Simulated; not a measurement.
# Zn2CdO3: properties of a relaxed candidate

Aim: for this structure of Zn2CdO3, see whether it has a gap, which orbitals make up the states near it and how charge is shared and get the carriers' masses.

Computed with an electronic-structure code (DFT PBE, scalar-relativistic, plane waves, PAW, unless a step's input says otherwise).

## Step 1: The system as given

The structure is trigonal, space group P-3m1 (No. 164). The conventional cell has a = 3.154 Å, b = 3.154 Å, c = 7.817 Å, α = 90.00°, β = 90.00°, γ = 120.00°. Zn (site symmetry 3m) has 6 O at 2.18 to 2.19 Å as nearest neighbours. Around Cd (site symmetry -3m) lie 6 O at 2.36 Å. Around O (site symmetry 3m) lie 3 Zn at 2.18 Å and 3 Cd at 2.36 Å. O (site symmetry -3m) is surrounded by 6 Zn at 2.19 Å.

Structure file:

```xyz
6
Lattice="3.1540 0.0000 0.0000 -1.5770 2.7314 0.0000 0.0000 0.0000 7.8171" Properties=species:S:1:pos:R:3 pbc="T T T"
Zn    0.0000    1.8210    2.6855
Zn    1.5770    0.9105    5.1315
Cd    0.0000    0.0000    0.0000
O     0.0000    1.8210    6.3225
O     1.5770    0.9105    1.4945
O     0.0000    0.0000    3.9085
```

It is the end of an earlier relaxation with the same method, from a generated guess; it is a trial structure. At a tolerance of 0.02 Å it has space group P-3m1 (No. 164); it has 11.22 Å³/atom, an uncorrected energy of -1.15 eV/atom over the elements.

## Step 2: Bands, states and charges

The input, input.yaml:

```yaml
crystal:
  lattice:
    - [3.1540018767, 0.0, 0.0]
    - [-1.5770009384, 2.7314457488, 0.0]
    - [0.0, 0.0, 7.8170583224]
  atoms:
    - { symbol: Zn, position: [0.3333333333, 0.6666666667, 0.3435473956] }
    - { symbol: Zn, position: [0.6666666667, 0.3333333333, 0.6564526044] }
    - { symbol: Cd, position: [0.0, 0.0, 0.0] }
    - { symbol: O, position: [0.3333333333, 0.6666666667, 0.8088098293] }
    - { symbol: O, position: [0.6666666667, 0.3333333333, 0.1911901707] }
    - { symbol: O, position: [0.0, 0.0, 0.5] }
basis:
  ecutwfc: 420
kpoints:
  mp_grid: { grid: [12, 12, 6] }
  band_path:
    path:
      - [[0.0, 0.0, 0.0], [0.5, 0.0, 0.0], [0.33333333, 0.33333333, 0.0], [0.0, 0.0, 0.0], [0.0, 0.0, 0.5], [0.5, 0.0, 0.5], [0.33333333, 0.33333333, 0.5], [0.0, 0.0, 0.5]]
      - [[0.5, 0.0, 0.5], [0.5, 0.0, 0.0]]
      - [[0.33333333, 0.33333333, 0.5], [0.33333333, 0.33333333, 0.0]]
    npoints: 14
hamiltonian:
  xc: pbe
scf:
  occupations: { method: gaussian, width: 0.01 }
  n_extra_bands: 15
output:
  forces: true
  stress: true
  eigenvalues: true
  populations: true
  dos: { projected: true, de: 0.02, nscf_kmesh: { grid: [15, 15, 8] } }
  bader: true
  write_density: true
  write_potential: true
  elf: true
  volumetric_format: npy
```

Command:

```sh
$ dft run input.yaml --threads 1 --pin off --max-ram 2560MiB --backend cpu --events-out ev --progress --plain --runs-dir out
```

What it wrote:

```text
Warning: RAYON_NUM_THREADS=1 ignored (pool sized by the plan → 1); use --threads N
scf.n_extra_bands = 15 over 31 filled bands (N_el = 62.0): the run solves 46 bands
Engine: dft, x86_64-unknown-linux-gnu
Pseudopotentials: kind: paw
Pseudopotential: Zn, paw, valence charge 12, recommended cutoff 420 eV (normal), Zn.paw
Pseudopotential: Cd, paw, valence charge 20, recommended cutoff 420 eV (normal), Cd.paw
Pseudopotential: O, paw, valence charge 6, recommended cutoff 420 eV (normal), O.paw
Functional definition: PBE
  parameter kappa = 0.804
  parameter beta = 0.06672455060314922
  exchange = pbe_x(kappa = kappa, mu = beta*pi^2/3)
  correlation = pbe_c(beta = beta)
Crystal: 6 atoms, lattice volume = 67.344 Å³
Basis set: ecut = 420 eV, 1299 PW (Γ), exchange–correlation on 48×48×108 points (8 copies of the dense FFT grid, shifted against one another)
Bands: 46, of which v1, the nominal top of the filled ones, is band 31 counted from 1 (30 counted from 0)
Symmetry: 12 space group operations
Space group: P-3m1 (ITA 164), of the structure as read, at distance tolerance 4.1e-5 Å
k-points: 100 of 864
Non-local potential: Zn, projectors of the file, l = 0: 2, l = 1: 2, l = 2: 3, l = 3: 1
Non-local potential: Cd, projectors of the file, l = 0: 3, l = 1: 2, l = 2: 2, l = 3: 1
Non-local potential: O, projectors of the file, l = 0: 2, l = 1: 2, l = 2: 1
PAW form: soft (Blöchl's): semilocal exchange-correlation on the pseudo side does not see the compensation charge
PAW one-centre angular grid: Zn, 590 points (default); XC on 64 Gauss nodes
PAW one-centre angular grid: Cd, 590 points (default); XC on 64 Gauss nodes
PAW one-centre angular grid: O, 110 points (default); XC on 64 Gauss nodes
Initial density: superposition of atomic densities (neutral atoms: chi_scale 0, normalization atom), corrected by the library's trained network
Initial wavefunctions: pseudopotential atomic-orbital guess
Functional: x = pbe(κ = 0.804, μ = 0.2195149727645171), c = pbe(β = 0.06672455060314922)
SCF iter   1: F=—  HF=-16594.336525 eV  |F-HF|=—  |Δ(HF+E_count)|=         —  Δρ=2.67e-3  dr2=1.26e-2  ethr=1.77e-3  ⟨swp⟩=5.9  Hψ=18531  notcnv=0  defer=185
preconditioner: auto → Resta (q_TF=auto, 2.691 Å⁻¹)  ε∞=4.8  [insulator: Δε(μ)=0.153 eV  Ē_g=17.037 eV  σ=0.010 eV  W_gap=1.00  n_scr=24 (ndim 8)  ℏωp=33.3 eV  f_vac=0.000  D(μ)=0.00/eV (n_scr^D=0)  ε∞_Penn≈4.8]
SCF iter   2: F=—  HF=-16594.336393 eV  |F-HF|=—  |Δ(HF+E_count)|=   1.32e-4  Δρ=1.32e-3  dr2=5.08e-3  ethr=2.03e-5  ⟨swp⟩=2.2  Hψ=7133  notcnv=0  defer=849
SCF iter   3: F=—  HF=-16594.335729 eV  |F-HF|=—  |Δ(HF+E_count)|=   6.64e-4  Δρ=1.04e-3  dr2=9.93e-4  ethr=8.20e-6  ⟨swp⟩=2.0  Hψ=6234  notcnv=0  defer=862
SCF iter   4: F=—  HF=-16594.335274 eV  |F-HF|=—  |Δ(HF+E_count)|=   4.55e-4  Δρ=3.02e-4  dr2=8.08e-5  ethr=1.60e-6  ⟨swp⟩=2.0  Hψ=6274  notcnv=0  defer=862
SCF iter   5: F=—  HF=-16594.335250 eV  |F-HF|=—  |Δ(HF+E_count)|=   2.42e-5  Δρ=9.74e-5  dr2=8.13e-6  ethr=1.30e-7  ⟨swp⟩=1.6  Hψ=4140  notcnv=0  defer=862
SCF iter   6: F=—  HF=-16594.335248 eV  |F-HF|=—  |Δ(HF+E_count)|=   2.02e-6  Δρ=2.56e-5  dr2=4.09e-7  ethr=1.31e-8  ⟨swp⟩=2.3  Hψ=5796  notcnv=0  defer=862
SCF iter   7: F=-16594.335248 eV  HF=-16594.335248 eV  |F-HF|=2.33e-8  |Δ(HF+E_count)|=   9.15e-8  Δρ=8.76e-6  dr2=3.86e-8  ethr=1.61e-10  ⟨swp⟩=13.0  Hψ=32101  notcnv=0
SCF 1 converged in 7 iterations: F = -16594.335248 eV  dr2 = 3.86e-8
NSCF: frozen V_eff on 129 k-points
NSCF: frozen V_eff on 192 k-points
SCF converged after 7 iterations
Free energy (F): -16594.335248 eV
Harris-Foulkes:  -16594.335248 eV  (|F-HF|=2.33e-8)
Internal energy: -16594.335248 eV  (E = F + TS)
E sigma→0 (E₀):  -16594.335248 eV
Fermi energy:    10.580290 eV
--- Per-component energies (eV) ---
  E_band       = -227.971481
  E_kinetic    = 1289.688622
  E_local      = -6705.095682  (includes V_loc(G=0)·N_el)
  E_nonlocal   = 1422.261393
  E_hartree    = 2917.519452
  E_xc         = -669.239068
  E_vxc        = -604.245887  (∫ρ·V_xc dr)
  E_paw        = -8227.498253  (= ΣΔE_a)
  E_vpaw       = -1465.628844  (= ΣTr[D̂ρ^β])
  E_aug_tail   = 0.006456  (compensation charges beyond the density's cutoff)
  E_ewald      = -6621.978168
  E_smearing   = -0.000000  (= −TS)
  E_closure    = -0.000000  (closes the sum)
  Σ components = -16594.335248   (vs F -16594.335248, Δ=0.00e0)
--- Forces (eV/Å), atoms counted from 1 ---
  atom   1  Zn    -0.00000000     0.00000000     0.00457196
  atom   2  Zn     0.00000000     0.00000000    -0.00457196
  atom   3  Cd    -0.00000000     0.00000000     0.00000000
  atom   4  O     -0.00000000    -0.00000000     0.00187076
  atom   5  O      0.00000000     0.00000000    -0.00187076
  atom   6  O     -0.00000000     0.00000000     0.00000000
  max |Σ_I F_I| component: 2.31e-18 eV/Å
--- Stress (GPa, compression-positive) ---
       -0.002696      -0.000000      -0.000000
       -0.000000      -0.002696       0.000000
       -0.000000       0.000000      -0.040008
  P = ⅓ Tr σ = -0.0151 GPa (-0.151 kbar)
--- Band table (eV; the first three rows and the last of 100) ---
  k-point 0: bands = ["-90.2212", "-51.3350", "-51.3350", "-51.2655", "-7.3115", "-6.6616", "-6.3796", "2.9132", "3.2647", "3.2647", "3.8752", "3.8752", "4.5369", "5.1525", "5.1525", "5.2638", "5.7104", "5.7104", "5.8886", "5.8886", "6.0778", "6.0778", "6.6078", "7.1231", "9.2533", "9.3125", "9.3125", "10.1475", "10.1475", "10.2767", "10.2767", "10.6430", "14.6917", "14.8195", "19.0141", "20.4739", "23.3652", "23.3652", "24.2190", "24.2190", "26.8332", "27.7269", "27.9153", "27.9721", "27.9721", "28.6707"]
  k-point 1: bands = ["-90.2212", "-51.3350", "-51.3350", "-51.2655", "-7.2868", "-6.7462", "-6.3179", "2.8861", "3.2640", "3.2640", "3.8749", "3.8749", "4.5111", "5.1669", "5.1669", "5.3500", "5.6935", "5.6935", "5.8862", "5.8862", "6.0801", "6.0801", "6.6452", "7.1575", "8.8780", "9.3526", "9.3526", "10.0192", "10.0192", "10.3687", "10.3687", "11.0527", "14.1476", "15.2187", "18.7937", "20.9283", "23.1589", "23.1589", "24.5805", "24.5805", "25.8743", "27.6815", "27.6815", "27.7738", "28.1426", "28.8225"]
  k-point 2: bands = ["-90.2212", "-51.3350", "-51.3350", "-51.2655", "-7.2195", "-6.8914", "-6.2362", "2.8341", "3.2626", "3.2626", "3.8742", "3.8742", "4.4734", "5.1991", "5.1991", "5.5016", "5.6566", "5.6566", "5.8816", "5.8816", "6.0844", "6.0844", "6.7341", "7.3044", "8.2437", "9.4654", "9.4654", "9.8269", "9.8269", "10.4568", "10.4568", "11.7951", "13.4461", "15.4995", "18.5083", "21.9034", "22.9124", "22.9124", "24.4755", "25.2759", "25.2759", "27.0086", "27.0086", "27.7470", "28.1785", "29.0599"]
  k-point 99: bands = ["-90.2193", "-51.3533", "-51.3533", "-51.2622", "-6.1984", "-6.1984", "-6.0623", "3.2665", "3.2665", "3.5532", "3.5532", "3.6073", "4.9398", "4.9398", "5.2318", "5.3814", "5.4526", "5.8472", "5.8472", "6.0978", "6.0978", "6.1874", "6.8737", "6.8737", "7.2487", "8.1059", "8.1059", "8.1772", "9.2724", "9.2724", "9.5752", "16.8047", "17.4594", "17.4594", "17.8285", "17.8285", "19.3958", "20.6299", "20.6299", "21.5324", "22.7109", "22.9992", "22.9992", "29.5326", "29.5326", "29.7212"]
--- Löwdin populations: 6 sites ---
  site symbol       q [e]
     0     Zn     10.6144
     1     Zn     10.6144
     2     Cd     18.6581
     3      O      7.1933
     4      O      7.1933
     5      O      7.2142
  spilling = 0.008264 (of n_electrons = 62.000000)
--- Bader charges: 6 sites ---
  site symbol  charge [e]  shift [e]
     0     Zn      1.2588     0.0035
     1     Zn      1.2588     0.0035
     2     Cd      1.1526     0.0028
     3      O     -1.2096     0.0005
     4      O     -1.2096     0.0005
     5      O     -1.2511     0.0032
  estimated error of the sums over rays = 3.1e-4 e
```

Run time: 2 min. Hardware: 1 thread of AMD EPYC (Zen 3), shared host; peak memory 0.64 GiB.

Site by site:

| atom | Löwdin electrons | Bader charge (e) | Bader volume (Å³) |
| --- | --- | --- | --- |
| Zn1 | 10.61 | +1.26 | 9.4 |
| Zn2 | 10.61 | +1.26 | 9.4 |
| Cd3 | 18.66 | +1.15 | 13.8 |
| O4 | 7.19 | -1.21 | 11.6 |
| O5 | 7.19 | -1.21 | 11.6 |
| O6 | 7.21 | -1.25 | 11.6 |

The Löwdin counts miss 0.51 of the 62 electrons, which the atomic orbitals do not span, so they are no charges.

From bands.tsv, the levels nearest the gap at the path's corners, in eV from the valence-band top:

| point | band 28 | band 29 | band 30 | band 31 | band 32 | band 33 | band 34 |
| --- | --- | --- | --- | --- | --- | --- | --- |
| Γ | -0.37 | -0.37 | -0.24 | -0.24 | 0.13 | 4.17 | 4.30 |
| M | -1.12 | -0.93 | -0.73 | -0.41 | 3.92 | 5.31 | 6.26 |
| K | -2.76 | -0.84 | -0.84 | -0.64 | 6.13 | 6.66 | 6.66 |
| Γ | -0.37 | -0.37 | -0.24 | -0.24 | 0.13 | 4.17 | 4.30 |
| A | -0.86 | -0.86 | -0.03 | -0.03 | 1.90 | 2.34 | 5.08 |
| L | -1.93 | -1.57 | 0.00 | 0.00 | 4.63 | 4.82 | 5.15 |
| H | -2.34 | -1.24 | -1.24 | -0.94 | 6.29 | 6.94 | 6.94 |
| A | -0.86 | -0.86 | -0.03 | -0.03 | 1.90 | 2.34 | 5.08 |
| L | -1.93 | -1.57 | 0.00 | 0.00 | 4.63 | 4.82 | 5.15 |
| M | -1.12 | -0.93 | -0.73 | -0.41 | 3.92 | 5.31 | 6.26 |
| H | -2.34 | -1.24 | -1.24 | -0.94 | 6.29 | 6.94 | 6.94 |
| K | -2.76 | -0.84 | -0.84 | -0.64 | 6.13 | 6.66 | 6.66 |

Highest filled and lowest empty level along the path:

```
distance (1/Å)  highest filled (eV)  lowest empty (eV)
          0.00                -0.24               0.13
          0.33                -0.07               1.62
          0.66                -0.16               3.37
          0.99                -0.37               3.98
          1.25                -0.43               4.00
          1.43                -0.48               4.55
          1.62                -0.50               5.40
          1.81                -0.64               6.13
          2.19                -0.07               4.74
          2.57                -0.38               3.01
          2.95                -0.19               0.82
          3.20                -0.21               0.22
          3.31                -0.12               0.74
          3.43                -0.05               1.39
          3.54                -0.03               1.90
          3.87                -0.26               2.59
          4.20                -0.17               3.56
          4.53                -0.02               4.27
          4.79                -0.02               4.72
          4.98                -0.20               5.30
          5.17                -0.57               5.88
          5.36                -0.94               6.29
          5.74                -0.66               4.77
          6.12                -0.82               3.43
          6.50                -0.12               2.18
          6.72                -0.01               4.64
          6.83                -0.08               4.39
          6.94                -0.23               4.08
          7.06                -0.40               3.93
          7.15                -0.92               6.28
          7.26                -0.81               6.23
          7.38                -0.69               6.16
          7.49                -0.64               6.13
```

States per cell in windows of 1 eV, from dos.tsv and pdos.tsv (zero at the valence-band top):

| from | to | total | Zn 3d | Cd 4d | O 2p |
| --- | --- | --- | --- | --- | --- |
| -7 | -6 | 4.76 | 0.18 | 4.15 | 0.34 |
| -6 | -5 | 8.83 | 5.87 | 0.39 | 2.13 |
| -5 | -4 | 11.07 | 10.10 | 0.21 | 0.64 |
| -4 | -3 | 5.51 | 2.14 | 0.23 | 2.25 |
| -3 | -2 | 3.19 | 0.45 | 0.08 | 2.35 |
| -2 | -1 | 4.88 | 0.50 | 0.14 | 4.00 |
| -1 | 0 | 4.32 | 0.55 | 0.12 | 3.54 |
| 0 | 1 | 0.04 | 0.00 | 0.00 | 0.02 |
| 1 | 2 | 0.11 | 0.00 | 0.00 | 0.04 |
| 2 | 3 | 0.26 | 0.00 | 0.00 | 0.10 |
| 3 | 4 | 0.63 | 0.00 | 0.00 | 0.21 |
| 4 | 5 | 1.29 | 0.00 | 0.00 | 0.27 |
| 5 | 6 | 1.85 | 0.00 | 0.00 | 0.33 |

A further 19 or so states lie below the table's range.

Density in a lattice plane of the grid's cell (edges 3.15 and 7.82 Å, at 0.000 of the third edge), which holds Cd and O.

Ten even steps from '0' (0.05 e/Å³) to '9' (26.59 e/Å³):
```
5310000013
0000000000
0000000000
0000000000
0000000000
0000000000
0000000000
0000000000
1100000001
2200000002
1100000001
0000000000
0000000000
0000000000
0000000000
0000000000
0000000000
0000000000
5310000013
9610000016
```
Columns run along the first of these edges and rows up along the second, over one cell in 10 and 20 even steps from the bottom left corner. Atoms in the plane (fractional): Cd at (0.00, 0.00), O at (0.00, 0.50).

ELF in the same plane.

Values, 12 rows by 6 columns:
```
0.48 0.33 0.11 0.20 0.11 0.33
0.09 0.09 0.36 0.61 0.36 0.09
0.03 0.07 0.21 0.27 0.21 0.07
0.16 0.10 0.10 0.13 0.10 0.10
0.80 0.67 0.15 0.11 0.15 0.67
0.24 0.79 0.42 0.08 0.42 0.79
0.80 0.67 0.15 0.11 0.15 0.67
0.16 0.10 0.10 0.13 0.10 0.10
0.03 0.07 0.21 0.27 0.21 0.07
0.09 0.09 0.36 0.61 0.36 0.09
0.48 0.33 0.11 0.20 0.11 0.33
0.92 0.57 0.20 0.08 0.20 0.57
```
Columns run along the first of these edges and rows up along the second, over one cell in 6 and 12 even steps from the bottom left corner. Atoms in the plane (fractional): Cd at (0.00, 0.00), O at (0.00, 0.50).

Both are smooth fields of the valence electrons: close to the nuclei they are not physical.

The highest ELF values outside the cores: 0.83 in the shell around O, 0.6 Å from O.

## Step 3: Seeking the band edges over the whole zone

The input, input.yaml:

```yaml
crystal:
  lattice:
    - [3.1540018767, 0.0, 0.0]
    - [-1.5770009384, 2.7314457488, 0.0]
    - [0.0, 0.0, 7.8170583224]
  atoms:
    - { symbol: Zn, position: [0.3333333333, 0.6666666667, 0.3435473956] }
    - { symbol: Zn, position: [0.6666666667, 0.3333333333, 0.6564526044] }
    - { symbol: Cd, position: [0.0, 0.0, 0.0] }
    - { symbol: O, position: [0.3333333333, 0.6666666667, 0.8088098293] }
    - { symbol: O, position: [0.6666666667, 0.3333333333, 0.1911901707] }
    - { symbol: O, position: [0.0, 0.0, 0.5] }
basis:
  ecutwfc: 420
kpoints:
  mp_grid: { grid: [12, 12, 6] }
  band_path: { path: [VBM, CBM], npoints: 2 }
hamiltonian:
  xc: pbe
scf:
  occupations: { method: gaussian, width: 0.01 }
output:
  forces: false
  stress: false
  eigenvalues: true
checkpoint:
  read: start.run
  write: ck
  compress: false
  write_wavefunctions: false
  write_every: 100000
```

Command:

```sh
$ dft run input.yaml --threads 1 --pin off --max-ram 2560MiB --backend cpu --events-out ev --progress --plain --runs-dir out
```

What it wrote, shortened:

```text
Warning: checkpoint.read: basis.xc_grid differs: saved 2, current 1 (points along each axis for each point of the dense box; where the key is left out runs that use forces, runs that use the stress, dielectric runs by a finite field, finite-displacement phonons, runs of [...]
Warning: RAYON_NUM_THREADS=1 ignored (pool sized by the plan → 1); use --threads N
[...]
Pseudopotentials: kind: paw
Pseudopotential: Zn, paw, valence charge 12, recommended cutoff 420 eV (normal), Zn.paw
Pseudopotential: Cd, paw, valence charge 20, recommended cutoff 420 eV (normal), Cd.paw
Pseudopotential: O, paw, valence charge 6, recommended cutoff 420 eV (normal), O.paw
Functional definition: PBE
[...]
Crystal: 6 atoms, lattice volume = 67.344 Å³
Basis set: ecut = 420 eV, 1299 PW (Γ)
Bands: 38, of which v1, the nominal top of the filled ones, is band 31 counted from 1 (30 counted from 0)
Symmetry: 12 space group operations
Space group: P-3m1 (ITA 164), of the structure as read, at distance tolerance 4.1e-5 Å
k-points: 100 of 864
[...]
SCF iter   6: F=-16594.335297 eV  HF=-16594.335297 eV  |F-HF|=3.64e-12  |Δ(HF+E_count)|=  6.18e-11  Δρ=7.90e-8  dr2=8.07e-12  ethr=1.00e-12  ⟨swp⟩=1.3  Hψ=9224  notcnv=0
[...]
NSCF: frozen V_eff on 34 k-points
NSCF: frozen V_eff on 34 k-points
NSCF: frozen V_eff on 34 k-points
NSCF: frozen V_eff on 34 k-points
NSCF: frozen V_eff on 34 k-points
NSCF: frozen V_eff on 11 k-points
NSCF: frozen V_eff on 30 k-points
NSCF: frozen V_eff on 34 k-points
NSCF: frozen V_eff on 21 k-points
NSCF: frozen V_eff on 32 k-points
NSCF: frozen V_eff on 31 k-points
NSCF: frozen V_eff on 23 k-points
NSCF: frozen V_eff on 34 k-points
NSCF: frozen V_eff on 11 k-points
NSCF: frozen V_eff on 25 k-points
NSCF: frozen V_eff on 13 k-points
NSCF: frozen V_eff on 12 k-points
NSCF: frozen V_eff on 7 k-points
NSCF: frozen V_eff on 13 k-points
NSCF: frozen V_eff on 7 k-points
NSCF: frozen V_eff on 13 k-points
NSCF: frozen V_eff on 5 k-points
NSCF: frozen V_eff on 8 k-points
NSCF: frozen V_eff on 1 k-points
NSCF: frozen V_eff on 3 k-points
SCF converged after 6 iterations
Free energy (F): -16594.335297 eV
[...]
E sigma→0 (E₀):  -16594.335297 eV
Fermi energy:    10.580286 eV
[...]
--- Band table (eV; the first three rows and the last of 100) ---
[...]
```

It took 47 s on 1 thread of AMD EPYC (Zen 3), shared host; peak memory 0.48 GiB.

start.run is the saved state of the run that this one goes on from.

[end of part 1 of 2]
